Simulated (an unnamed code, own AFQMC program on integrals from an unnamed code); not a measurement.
# SiGeH+ (singlet): quantum Monte Carlo beside coupled cluster, cc-pVDZ, part 2 of 3

unnamed code, Gaussian basis, and an in-house AFQMC program on its integrals; all values are calculated; cc-pVDZ, frozen cores.

## (11) B3LYP (unrestricted)

in.yaml

```yaml
crystal:
  periodic: [false, false, false]
  atoms:
    - {symbol: Si, position_ang: [0.000000, -0.036792, 1.649022]}
    - {symbol: Ge, position_ang: [0.000000, -0.003695, -0.646339]}
    - {symbol: H, position_ang: [0.000000, 1.291472, 0.631435]}
basis:
  gaussian: {orbitals: cc-pVDZ}
total_charge: 1
magnetization: {spin_polarized: true, initial_magnetization: 0}
hamiltonian: {xc: {name: B3LYP}}
```

Command:

```
$ dft run in.yaml --threads 1 --pin off --events-out ev --progress --plain --max-ram 5632MiB --backend cpu
```

What it wrote (excerpt; [...] marks lines left out):

```text
Functional definition: B3LYP
  name "B3LYP"
  cite "Stephens, Devlin, Chabalowski & Frisch, J. Phys. Chem. 98, 11623 (1994) doi:10.1021/j100096a001"
  cite "Becke, Phys. Rev. A 38, 3098 (1988) doi:10.1103/PhysRevA.38.3098"
  cite "Lee, Yang & Parr, Phys. Rev. B 37, 785 (1988) doi:10.1103/PhysRevB.37.785"
  cite "Vosko, Wilk & Nusair, Can. J. Phys. 58, 1200 (1980) doi:10.1139/p80-159"
[...]
558 factors; integrals over basis functions are off by at most 1.3e-3 eV
[...]
mean field -64402.67070592 eV, -2366.7544947446 hartree, gradient 6.2e-6 eV, S^2 0.995146; 10 other end points of the search recorded, 0 dependent functions left out
reference -64402.67089142 eV, -2366.7545015615 hartree; 23, 23 occupied and 27, 27 virtual orbitals, 558 factors
Total energy: -64402.67089142 eV, -2366.7545015615 hartree
```

Run time: 10 s. Hardware: 1 thread of AMD EPYC 7R13 (Zen 3), shared host; peak memory 1.7 GiB.

From the report: ⟨S²⟩ of the determinant 0.995 (pure singlet: 0.00). The determinant is far from a pure spin state, so its energy mixes those of several spin states (harmless only where they are near-degenerate, as at dissociation).

## (12) wB97M-V (unrestricted)

Changes to in.yaml since step 11:

```diff
@@ -10,2 +10,3 @@
 magnetization: {spin_polarized: true, initial_magnetization: 0}
-hamiltonian: {xc: {name: B3LYP}}
+hamiltonian: {xc: {name: wB97M-V}}
+output: {orbitals: {seedname: orbitals}}
```

Launched as before.

What it wrote (excerpt; [...] marks lines left out):

```text
Functional definition: wB97M-V
  name "wB97M-V"
  cite "Mardirossian & Head-Gordon, J. Chem. Phys. 144, 214110 (2016) doi:10.1063/1.4952647"
  cite "Becke, J. Chem. Phys. 107, 8554 (1997) doi:10.1063/1.475007"
  cite "Vydrov & Van Voorhis, J. Chem. Phys. 133, 244103 (2010) doi:10.1063/1.3521275"
  # Of w^i u^j: cxij and so on, Table III.
[...]
  gx(w, u) = 1 - cx + cx01*u + cx10*w
[...]
558 factors; integrals over basis functions are off by at most 1.3e-3 eV
164 factors; integrals over basis functions are off by at most 6.0e-6 eV
[...]
mean field -64397.18115133 eV, -2366.5527573341 hartree, gradient 3.5e-6 eV, S^2 0.943157; 8 other end points of the search recorded, 0 dependent functions left out
reference -64397.18118279 eV, -2366.5527584903 hartree; 23, 23 occupied and 27, 27 virtual orbitals, 558 factors
Total energy: -64397.18118279 eV, -2366.5527584903 hartree
```

It took 25 s on 1 thread of AMD EPYC 7R13 (Zen 3), shared host; peak memory 1.7 GiB.

From the report: ⟨S²⟩ of the determinant 0.943 (pure singlet: 0.00). The determinant is far from a pure spin state, so its energy mixes those of several spin states (harmless only where they are near-degenerate, as at dissociation).

## (13) r2SCAN (unrestricted)

Changes to in.yaml since step 12:

```diff
@@ -7,6 +7,5 @@
 basis:
-  gaussian: {orbitals: cc-pVDZ}
+  gaussian: {orbitals: def2-TZVP}
 total_charge: 1
 magnetization: {spin_polarized: true, initial_magnetization: 0}
-hamiltonian: {xc: {name: wB97M-V}}
-output: {orbitals: {seedname: orbitals}}
+hamiltonian: {xc: {name: r2SCAN}}
```

Launched as before.

What it wrote (excerpt; [...] marks lines left out):

```text
Functional definition: r2SCAN
  name "r2SCAN"
  cite "Furness, Kaplan, Ning, Perdew & Sun, J. Phys. Chem. Lett. 11, 8208 (2020) doi:10.1021/acs.jpclett.0c02405"
  cite "Furness, Kaplan, Ning, Perdew & Sun, J. Phys. Chem. Lett. 11, 9248 (2020) doi:10.1021/acs.jpclett.0c03077"
  parent r2scan
[...]
654 factors; their error is unknown
[...]
mean field -64400.82376163 eV, -2366.6866207937 hartree, gradient 6.2e-6 eV, S^2 1.042752; 11 other end points of the search recorded, 0 dependent functions left out
reference -64400.82377328 eV, -2366.6866212220 hartree; 23, 23 occupied and 68, 68 virtual orbitals, 654 factors
Total energy: -64400.82377328 eV, -2366.6866212220 hartree
```

Wall time 36 s (1 thread of AMD EPYC 7R13 (Zen 3), shared host); peak memory 1.7 GiB.

From the report: ⟨S²⟩ of the determinant 1.043 (pure singlet: 0.00). The determinant is far from a pure spin state, so its energy mixes those of several spin states (harmless only where they are near-degenerate, as at dissociation).

## (14) B2PLYP (unrestricted)

Changes to in.yaml since step 13:

```diff
@@ -7,5 +7,6 @@
 basis:
-  gaussian: {orbitals: def2-TZVP}
+  gaussian: {orbitals: cc-pVDZ}
 total_charge: 1
 magnetization: {spin_polarized: true, initial_magnetization: 0}
-hamiltonian: {xc: {name: r2SCAN}}
+hamiltonian: {xc: {name: B2PLYP}}
+correlation: {electrons: outside_noble_gas}
```

Same command.

What it wrote (excerpt; [...] marks lines left out):

```text
Functional definition: B2PLYP
  name "B2PLYP"
  cite "Grimme, J. Chem. Phys. 124, 034108 (2006) doi:10.1063/1.2148954"
  cite "Becke, Phys. Rev. A 38, 3098 (1988) doi:10.1103/PhysRevA.38.3098"
  cite "Lee, Yang & Parr, Phys. Rev. B 37, 785 (1988) doi:10.1103/PhysRevB.37.785"
[...]
558 factors; integrals over basis functions are off by at most 1.3e-3 eV
[...]
mean field -64384.91752999 eV, -2366.1020775626 hartree, gradient 4.4e-6 eV, S^2 1.005962; 9 other end points of the search recorded, 0 dependent functions left out
19 core orbitals not correlated: weight in the atoms' cores, before any rotation towards them, 1.000 or more for the frozen orbitals, at most 0.000 for the correlated occupied ones
reference -64384.91764729 eV, -2366.1020818732 hartree; 4, 4 occupied and 27, 27 virtual orbitals, 558 factors
second order -4.32109672 eV of doubles, -0.00000000 eV of singles
Total energy: -64386.08434340 eV, -2366.1449571645 hartree
```

It took 8.5 s on 1 thread of AMD EPYC 7R13 (Zen 3), shared host; peak memory 1.7 GiB.

From the report: ⟨S²⟩ of the determinant 1.006 (pure singlet: 0.00). The determinant is far from a pure spin state, so its energy mixes those of several spin states (harmless only where they are near-degenerate, as at dissociation).

## (15) PBE0 (unrestricted)

Changes to in.yaml since step 14:

```diff
@@ -7,6 +7,6 @@
 basis:
-  gaussian: {orbitals: cc-pVDZ}
+  gaussian: {orbitals: def2-TZVP}
 total_charge: 1
 magnetization: {spin_polarized: true, initial_magnetization: 0}
-hamiltonian: {xc: {name: B2PLYP}}
-correlation: {electrons: outside_noble_gas}
+hamiltonian: {xc: {name: PBE0}}
+output: {orbitals: {seedname: orbitals}}
```

The command is unchanged.

What it wrote (excerpt; [...] marks lines left out):

```text
Functional definition: PBE0
  name "PBE0"
  cite "Adamo & Barone, J. Chem. Phys. 110, 6158 (1999) doi:10.1063/1.478522"
  cite "Perdew, Burke & Ernzerhof, Phys. Rev. Lett. 77, 3865 (1996) doi:10.1103/PhysRevLett.77.3865"
  parent pbe
[...]
713 factors; their error is unknown
[...]
mean field -64391.40645271 eV, -2366.3405410741 hartree, gradient 7.1e-6 eV, S^2 1.017330; 10 other end points of the search recorded, 0 dependent functions left out
reference -64391.40647662 eV, -2366.3405419529 hartree; 23, 23 occupied and 68, 68 virtual orbitals, 713 factors
Total energy: -64391.40647662 eV, -2366.3405419529 hartree
```

Run time: 18 s. Hardware: 1 thread of AMD EPYC 7R13 (Zen 3), shared host; peak memory 1.7 GiB.

From the report: ⟨S²⟩ of the determinant 1.017 (pure singlet: 0.00). The determinant is far from a pure spin state, so its energy mixes those of several spin states (harmless only where they are near-degenerate, as at dissociation).

## (16) B3LYP (unrestricted)

Changes to in.yaml since step 15:

```diff
@@ -10,3 +10,2 @@
 magnetization: {spin_polarized: true, initial_magnetization: 0}
-hamiltonian: {xc: {name: PBE0}}
-output: {orbitals: {seedname: orbitals}}
+hamiltonian: {xc: {name: B3LYP}}
```

The command is unchanged.

What it wrote (excerpt; [...] marks lines left out):

```text
Functional definition: B3LYP
  name "B3LYP"
  cite "Stephens, Devlin, Chabalowski & Frisch, J. Phys. Chem. 98, 11623 (1994) doi:10.1021/j100096a001"
  cite "Becke, Phys. Rev. A 38, 3098 (1988) doi:10.1103/PhysRevA.38.3098"
  cite "Lee, Yang & Parr, Phys. Rev. B 37, 785 (1988) doi:10.1103/PhysRevB.37.785"
  cite "Vosko, Wilk & Nusair, Can. J. Phys. 58, 1200 (1980) doi:10.1139/p80-159"
[...]
694 factors; their error is unknown
[...]
mean field -64403.73228435 eV, -2366.7935070322 hartree, gradient 5.0e-6 eV, S^2 0.998658; 10 other end points of the search recorded, 0 dependent functions left out
reference -64403.73247542 eV, -2366.7935140539 hartree; 23, 23 occupied and 68, 68 virtual orbitals, 694 factors
Total energy: -64403.73247542 eV, -2366.7935140539 hartree
```

It took 18 s on 1 thread of AMD EPYC 7R13 (Zen 3), shared host; peak memory 1.7 GiB.

From the report: ⟨S²⟩ of the determinant 0.999 (pure singlet: 0.00). The determinant is far from a pure spin state, so its energy mixes those of several spin states (harmless only where they are near-degenerate, as at dissociation).

## (17) wB97M-V (unrestricted)

Changes to in.yaml since step 16:

```diff
@@ -10,2 +10,3 @@
 magnetization: {spin_polarized: true, initial_magnetization: 0}
-hamiltonian: {xc: {name: B3LYP}}
+hamiltonian: {xc: {name: wB97M-V}}
+output: {orbitals: {seedname: orbitals}}
```

The command is unchanged.

What it wrote (excerpt; [...] marks lines left out):

```text
Functional definition: wB97M-V
  name "wB97M-V"
  cite "Mardirossian & Head-Gordon, J. Chem. Phys. 144, 214110 (2016) doi:10.1063/1.4952647"
  cite "Becke, J. Chem. Phys. 107, 8554 (1997) doi:10.1063/1.475007"
  cite "Vydrov & Van Voorhis, J. Chem. Phys. 133, 244103 (2010) doi:10.1063/1.3521275"
  # Of w^i u^j: cxij and so on, Table III.
[...]
  gx(w, u) = 1 - cx + cx01*u + cx10*w
[...]
      + integral(e_c_pw_mod_opposite_spin*gos(b97_w_opposite, b97_u_opposite)) + vv10(b, c)
682 factors; their error is unknown
136 factors; integrals over basis functions are off by at most 5.4e-5 eV
[...]
mean field -64398.14586557 eV, -2366.5882099287 hartree, gradient 5.9e-6 eV, S^2 0.946652; 8 other end points of the search recorded, 0 dependent functions left out
reference -64398.14589969 eV, -2366.5882111825 hartree; 23, 23 occupied and 68, 68 virtual orbitals, 682 factors
Total energy: -64398.14589969 eV, -2366.5882111825 hartree
```

Wall time 45 s (1 thread of AMD EPYC 7R13 (Zen 3), shared host); peak memory 1.7 GiB.

From the report: ⟨S²⟩ of the determinant 0.947 (pure singlet: 0.00). The determinant is far from a pure spin state, so its energy mixes those of several spin states (harmless only where they are near-degenerate, as at dissociation).

## (18) B2PLYP (unrestricted)

Changes to in.yaml since step 17:

```diff
@@ -10,3 +10,3 @@
 magnetization: {spin_polarized: true, initial_magnetization: 0}
-hamiltonian: {xc: {name: wB97M-V}}
-output: {orbitals: {seedname: orbitals}}
+hamiltonian: {xc: {name: B2PLYP}}
+correlation: {electrons: outside_noble_gas}
```

Same command.

What it wrote (excerpt; [...] marks lines left out):

```text
Functional definition: B2PLYP
  name "B2PLYP"
  cite "Grimme, J. Chem. Phys. 124, 034108 (2006) doi:10.1063/1.2148954"
  cite "Becke, Phys. Rev. A 38, 3098 (1988) doi:10.1103/PhysRevA.38.3098"
  cite "Lee, Yang & Parr, Phys. Rev. B 37, 785 (1988) doi:10.1103/PhysRevB.37.785"
[...]
594 factors; integrals over basis functions are off by at most 1.0e-3 eV
[...]
mean field -64385.93302206 eV, -2366.1393962079 hartree, gradient 3.0e-6 eV, S^2 1.013207; 8 other end points of the search recorded, 0 dependent functions left out
19 core orbitals not correlated: weight in the atoms' cores, before any rotation towards them, 1.000 or more for the frozen orbitals, at most 0.000 for the correlated occupied ones
reference -64385.93314210 eV, -2366.1394006191 hartree; 4, 4 occupied and 68, 68 virtual orbitals, 594 factors
second order -5.04562527 eV of doubles, -0.00000000 eV of singles
Total energy: -64387.29546092 eV, -2366.1894649124 hartree
```

Run time: 19 s. Hardware: 1 thread of AMD EPYC 7R13 (Zen 3), shared host; peak memory 1.7 GiB.

From the report: ⟨S²⟩ of the determinant 1.013 (pure singlet: 0.00). The determinant is far from a pure spin state, so its energy mixes those of several spin states (harmless only where they are near-degenerate, as at dissociation).

## (19) Phaseless AFQMC, CISD trial on RHF

It reads the integrals that the CCSD(T) run on this determinant wrote.

Command:

```
$ afqmc ham --method phaseless --trial cisd --walkers 4000 --populations 20 --least-time 60 --time-step 0.005 --steps-per-block 50 --equilibration-blocks 28 --max-blocks 4000 --target-error 0.00017 --factor-cut 1e-05 --seed 7454 --release-times 0.24,0.51,0.99,1.62,2.4 --release-step 0.03 --release-every 3 --taylor-order 6
```

What it wrote:

```text
orbitals 31  electrons 4 4  factors 241 of 558
reference energy -2364.48306746 Eh
CCSD correlation -0.16831742 Eh in 14 cycles, weight of the determinant in the CISD state 0.8531
energy of the start -2364.651383 Eh
 block  time / (1/Eh)  mean weight  energy / Eh
     1     0.250  0.9998  -2364.649210
     2     0.500  1.0001  -2364.649350
     3     0.750  0.9999  -2364.650316
     4     1.000  0.9999  -2364.651482
     5     1.250  0.9999  -2364.652616
     6     1.500  0.9999  -2364.653417
     7     1.750  1.0001  -2364.654127
     8     2.000  0.9999  -2364.654707
     9     2.250  0.9999  -2364.655416
    10     2.500  1.0001  -2364.656072
    11     2.750  1.0000  -2364.656214
    12     3.000  1.0000  -2364.656737
    13     3.250  1.0000  -2364.656871
    14     3.500  0.9999  -2364.656942
    15     3.750  0.9998  -2364.656730
    16     4.000  0.9999  -2364.656789
    17     4.250  0.9999  -2364.657353
    18     4.500  0.9998  -2364.657327
    19     4.750  1.0001  -2364.657047
    20     5.000  1.0000  -2364.656931
    21     5.250  1.0000  -2364.656709
    22     5.500  0.9998  -2364.657116
    23     5.750  1.0000  -2364.657437
    24     6.000  1.0002  -2364.657360
    25     6.250  1.0003  -2364.657978
    26     6.500  1.0001  -2364.658257
    27     6.750  1.0000  -2364.658417
    28     7.000  1.0000  -2364.658048
    29     7.250  1.0003  -2364.658223
    30     7.500  0.9999  -2364.658410
    31     7.750  1.0000  -2364.657928
    32     8.000  0.9999  -2364.657809
    33     8.250  1.0001  -2364.657560
    34     8.500  1.0001  -2364.658075
    35     8.750  0.9999  -2364.657550
    36     9.000  1.0000  -2364.657441
    37     9.250  1.0001  -2364.657936
    38     9.500  1.0000  -2364.657692
    39     9.750  0.9999  -2364.657947
    40    10.000  1.0002  -2364.658640
    41    10.250  0.9999  -2364.658214
    42    10.500  1.0001  -2364.658271
    43    10.750  1.0000  -2364.658121
    44    11.000  1.0001  -2364.657732
    45    11.250  0.9999  -2364.657632
    46    11.500  0.9999  -2364.657470
    47    11.750  1.0002  -2364.657959
    48    12.000  0.9999  -2364.659231
    49    12.250  0.9998  -2364.658781
    50    12.500  1.0001  -2364.658891
    51    12.750  1.0000  -2364.658771
    52    13.000  1.0000  -2364.658664
    53    13.250  1.0000  -2364.657999
    54    13.500  1.0003  -2364.658848
    55    13.750  0.9997  -2364.658297
    56    14.000  1.0000  -2364.657961
    57    14.250  0.9999  -2364.657922
    58    14.500  1.0000  -2364.658432
    59    14.750  0.9999  -2364.658658
    60    15.000  0.9999  -2364.659103
    61    15.250  1.0000  -2364.658888
    62    15.500  1.0002  -2364.658222
    63    15.750  1.0000  -2364.658899
    64    16.000  1.0001  -2364.659170
    65    16.250  0.9998  -2364.658717
    66    16.500  0.9999  -2364.658806
    67    16.750  0.9998  -2364.659333
    68    17.000  0.9999  -2364.659165
    69    17.250  1.0002  -2364.658778
    70    17.500  1.0001  -2364.658517
    71    17.750  1.0001  -2364.658250
    72    18.000  1.0004  -2364.658399
    73    18.250  1.0003  -2364.657717
    74    18.500  0.9999  -2364.658264
    75    18.750  1.0000  -2364.657665
    76    19.000  1.0002  -2364.657936
    77    19.250  1.0001  -2364.658317
    78    19.500  1.0002  -2364.659350
error from the spread of 20 populations
released: time / (1/Eh)  energy / Eh  error  mean overlap
  0.24  -2364.658613  0.000140  0.9974
  0.51  -2364.658752  0.000142  0.9962
  0.99  -2364.658827  0.000123  0.9979
  1.62  -2364.659228  0.000136  0.9917
  2.40  -2364.659167  0.000154  0.9896
energy -2364.658331 +/- 0.000155 Eh
```

Energy -64345.6312 ± 0.0042 eV. Caveats: constraint bias not in the error.

(Part 2 of 3 ends here.)
